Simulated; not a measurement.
# YN: stress in a strained cell, part 2 of 2

YN is deformed so: equal xx and yy strain of +2 %. What stress and forces result, by LAPW, PAW and all-electron datasets made for the crystal?

DFT PBE; a database cell (COD). «Crystal datasets» are all-electron PAW datasets made for this crystal. Earlier steps stand in the parts before.

## (5) Datasets made for this crystal

Input file input.yaml:

```yaml
crystal:
  lattice:
    - [0.0, 2.48727, 2.4385]
    - [2.48727, 0.0, 2.4385]
    - [2.48727, 2.48727, 0.0]
  atoms:
    - { symbol: "Y", position: [0.0, 0.0, 0.0] }
    - { symbol: "N", position: [0.5, 0.5, 0.5] }
kpoints:
  mp_grid: { grid: [9, 9, 9] }
scf:
  occupations: { method: fermi_dirac, width: 0.03 }
hamiltonian:
  xc: pbe
  pseudopotentials: { kind: all_electron, datasets: crystal }
output:
  forces: true
  stress: true
  eigenvalues: true
  efg: { contact_densities: true }
```

Command:

```console
dft run input.yaml --threads 1 --pin off --max-ram 3072MiB --backend cpu --events-out ev --progress --plain --runs-dir out
```

Output:

```text
hamiltonian.pseudopotentials.datasets: crystal makes datasets for this crystal and solves the spheres of its atoms anew in each pass: cutoff 260.0 eV, the density's 1040.0 eV; for an error of 0.50 meV an atom under PBE, 1.0 meV for the cell; an energy difference from a run of another recipe may be off by several times the error for the cell, under r2SCAN by more, where some 0.1 meV an atom stays at smaller errors; N in spheres of 1.122 Å, 5 of its electrons in bands; Y in spheres of 1.307 Å, 11 of its electrons in bands
Y: output.efg is read without spin–orbit coupling, which moves field gradients at and beside such atoms by some per cent and up to a factor of two; PAW files take it under magnetization.noncollinear and magnetization.spin_orbit
Engine: dft
Pseudopotentials: kind: all_electron
Pseudopotential: Y, paw, valence charge 11, recommended cutoff 260 eV (normal), Koelling and Harmon's equation, gaussian nucleus
Pseudopotential: N, paw, valence charge 5, recommended cutoff 260 eV (normal), Koelling and Harmon's equation, gaussian nucleus
Functional definition: PBE
  parameter kappa = 0.804
  parameter beta = 0.06672455060314922
  exchange = pbe_x(kappa = kappa, mu = beta*pi^2/3)
  correlation = pbe_c(beta = beta)
Crystal: 2 atoms, lattice volume = 30.172 Å³
Basis set: ecut = 260 eV, 283 PW (Γ), exchange–correlation on 40×40×40 points (8 copies of the dense FFT grid, shifted against one another)
Bands: 12, of which v1, the nominal top of the filled ones, is band 8 counted from 1 (7 counted from 0)
Symmetry: 16 space group operations
Space group: I4/mmm (ITA 139), of the structure as read, at distance tolerance 3.1e-5 Å
k-points: 75 of 729
Non-local potential: Y, projectors of the file, l = 0: 2, l = 1: 2, l = 2: 1
Non-local potential: N, projectors of the file, l = 0: 1, l = 1: 2
PAW form: soft (Blöchl's): semilocal exchange-correlation on the pseudo side does not see the compensation charge
PAW one-centre angular grid: Y, 590 points (default); XC on its mesh's 1875 points in the sphere
PAW one-centre angular grid: N, 110 points (default); XC on its mesh's 1995 points in the sphere
Initial density: superposition of atomic densities (neutral atoms: chi_scale 0, normalization atom)
Initial wavefunctions: pseudopotential atomic-orbital guess
Functional: x = pbe(κ = 0.804, μ = 0.2195149727645171), c = pbe(β = 0.06672455060314922)
iter 1 solved again at ethr=6.91e-2 eV; its pass at ethr=1.00e-1 eV (dr2=1.11e1 eV) is discarded
SCF iter   1: F=—  HF=-93615.100550 eV  |F-HF|=—  |Δ(HF+E_count)|=         —  Δρ=1.62e-1  dr2=1.07e1  ethr=6.91e-2  ⟨swp⟩=2.0  Hψ=4661  notcnv=0
preconditioner: auto → none  [insulator: Δε(μ)=3.039 eV  Ē_g=17.573 eV  σ=0.030 eV  W_gap=1.00  n_scr=8 (ndim 8)  ℏωp=25.3 eV  f_vac=0.000  D(μ)=0.00/eV (n_scr^D=0)  ε∞_Penn≈3.1]
SCF iter   2: F=—  HF=-93614.990875 eV  |F-HF|=—  |Δ(HF+E_count)|=   1.10e-1  Δρ=1.84e-1  dr2=1.11e1  ethr=6.71e-2  ⟨swp⟩=4.2  Hψ=2631  notcnv=0
iter 3 solved again at ethr=1.28e-3 eV; its pass at ethr=6.71e-2 eV (dr2=2.05e-1 eV) is discarded
SCF iter   3: F=—  HF=-93612.856478 eV  |F-HF|=—  |Δ(HF+E_count)|=    2.13e0  Δρ=2.24e-2  dr2=2.09e-1  ethr=1.28e-3  ⟨swp⟩=3.1  Hψ=4150  notcnv=0  defer=3
SCF iter   4: F=—  HF=-93612.906542 eV  |F-HF|=—  |Δ(HF+E_count)|=   5.01e-2  Δρ=2.20e-2  dr2=2.59e-1  ethr=1.28e-3  ⟨swp⟩=4.1  Hψ=2682  notcnv=0  defer=3
SCF iter   5: F=—  HF=-93612.860191 eV  |F-HF|=—  |Δ(HF+E_count)|=   4.64e-2  Δρ=1.04e-2  dr2=5.91e-2  ethr=1.28e-3  ⟨swp⟩=2.7  Hψ=2407  notcnv=0  defer=1
SCF iter   6: F=—  HF=-93612.848616 eV  |F-HF|=—  |Δ(HF+E_count)|=   1.16e-2  Δρ=3.13e-3  dr2=5.23e-3  ethr=3.69e-4  ⟨swp⟩=3.4  Hψ=2066  notcnv=0  defer=1
SCF iter   7: F=—  HF=-93612.848656 eV  |F-HF|=—  |Δ(HF+E_count)|=   4.05e-5  Δρ=7.97e-4  dr2=3.19e-4  ethr=3.27e-5  ⟨swp⟩=3.0  Hψ=1813  notcnv=0  defer=1
SCF iter   8: F=—  HF=-93612.848593 eV  |F-HF|=—  |Δ(HF+E_count)|=   6.34e-5  Δρ=1.38e-4  dr2=8.67e-6  ethr=2.00e-6  ⟨swp⟩=3.2  Hψ=2323  notcnv=0  defer=1
SCF iter   9: F=-93612.848566 eV  HF=-93612.848566 eV  |F-HF|=3.08e-8  |Δ(HF+E_count)|=   2.71e-5  Δρ=1.53e-5  dr2=4.71e-8  ethr=5.42e-8  ⟨swp⟩=3.1  Hψ=1703  notcnv=0  defer=1
1 of the run's printed levels, from 11.82 eV on, may lie off, as they stand: their residual norms reach 0.0011 eV (residual_norms_ev in the JSON report holds each one's)
SCF 1 converged in 9 iterations: F = -93612.848568 eV  dr2 = 4.71e-8
  Residual-converged pass: ⟨swp⟩=4.9  Hψ=2726  notcnv=0  max |occ|·‖R‖ = 5.3e-6 eV (tolerance 5.3e-6 eV)  dr2=5.92e-8  dr2_onsite=2.61e-8  max |Δocc| = 1.2e-9
SCF converged after 9 iterations
Free energy (F): -93612.848568 eV
Harris-Foulkes:  -93612.848568 eV  (|F-HF|=3.08e-8)
Internal energy: -93612.848528 eV  (E = F + TS)
E sigma→0 (E₀):  -93612.848548 eV
Entropy (-TS):   -0.000040 eV (-0.020 meV/atom)
Past the cutoff: the bands carry plane waves up to 1.75 times it, of which those up to 1.5 times it add -0.000286 eV an atom, each by itself; the spheres take 0.000209 eV an atom off the energy for waves past 1.75 times it
By the cutoff:   a pressure is off by up to 0.007 GPa (1.2 times the spheres' own share and the shells' term, over an atom's volume, and 0.004 GPa: a bound that held against runs at twice the plane waves)
Past the cutoffs: a stress includes 0.0029 GPa for waves and charges beyond them, in addition to the slope of what the spheres take
In the spheres:  the bands' charges fall short by 2.6e-7 e at most (sound up to 1e-3)
Fermi energy:    13.303368 eV
--- Per-component energies (eV) ---
  The terms above E_closure are by the made datasets' own strengths, without shells solved beside the bands.
--- Forces (eV/Å), atoms counted from 1 ---
  atom   1  Y      0.00000000     0.00000000     0.00000000
  atom   2  N      0.00000000     0.00000000     0.00000000
  max |Σ_I F_I| component: 6.31e-30 eV/Å
--- Stress (GPa, compression-positive) ---
       -4.547567       0.000000       0.000000
        0.000000      -4.547567       0.000000
        0.000000       0.000000      -0.345755
  P = ⅓ Tr σ = -3.1470 GPa (-31.470 kbar)
--- PAW observables at the nuclei: V_zz in 10²¹ V/m², potentials from the cell's mean, atoms counted from 1 ---
  atom   1  Y  V_zz =    -2.805303   η = 0.0000   by run symmetry: allowed
            electrostatic potential = -5718.659134 V   contact ρ = 443960.534305 e/Å³
  atom   2  N  V_zz =    -0.616287   η = 0.0000   by run symmetry: allowed
            electrostatic potential = -520.192701 V   contact ρ = 1415.866150 e/Å³
--- Band table (eV; the first three rows and the last of 75) ---
  k-point 0: bands = ["-27.7821", "-7.4670", "-7.4670", "-7.4489", "0.3481", "13.1298", "13.1298", "13.2100", "16.1946", "16.1946"]
  k-point 1: bands = ["-27.7702", "-7.5934", "-7.4776", "-7.4624", "0.5403", "12.4146", "12.7396", "12.7936", "16.3194", "16.4953"]
  k-point 2: bands = ["-27.7397", "-7.9071", "-7.5044", "-7.4818", "1.0169", "11.0950", "12.0005", "12.0381", "16.6127", "17.2756"]
  k-point 74: bands = ["-27.6410", "-8.1848", "-7.8317", "-7.7596", "0.8642", "11.6972", "12.0687", "12.4810", "14.0412", "20.2079"]
```

It took 7.1 s on 1 thread of Arm Neoverse V1, shared host; peak memory 0.39 GiB.

Read from it: pressure -3.15 GPa; Vzz Y1 -2.81 (η = 0.00), N2 -0.62 (η = 0.00) (10²¹ V/m²).

## (6) Stress and forces compared

Stress (GPa, compression positive):

| method | xx | yy | zz | yz | xz | xy |
| --- | --- | --- | --- | --- | --- | --- |
| LAPW | -4.55 | -4.55 | -0.35 | 0.00 | 0.00 | 0.00 |
| PAW | -4.58 | -4.58 | -0.38 | 0.00 | 0.00 | 0.00 |
| crystal datasets | -4.55 | -4.55 | -0.35 | 0.00 | 0.00 | 0.00 |

```
          method  pressure (GPa)  gap on the k mesh (eV)  Vzz Y1 (10²¹ V/m²)  Vzz N2 (10²¹ V/m²)  SCF cycles, all passes
            LAPW           -3.15                    0.21                   –                   –                       9
             PAW           -3.18                    0.21               -2.86               -0.62                       6
crystal datasets           -3.15                       –               -2.81               -0.62                       9
```

## (7) Outcome

This closing draws on all 2 parts.

```
                                 quantity                                              value
                                 pressure  LAPW -3.15, PAW -3.18, crystal datasets -3.15 GPa
largest shear or deviatoric stress (LAPW)                                           2.80 GPa
```

In words: The largest part of the stress beyond the pressure is 2.80 GPa in size, in the zz component; the atoms are carried along and not relaxed. No run of the undeformed cell stands beside it, so the pressure holds what the given cell had before the change. PAW: stress within 0.03 GPa of LAPW. Crystal datasets: stress within 0.01 GPa of LAPW.
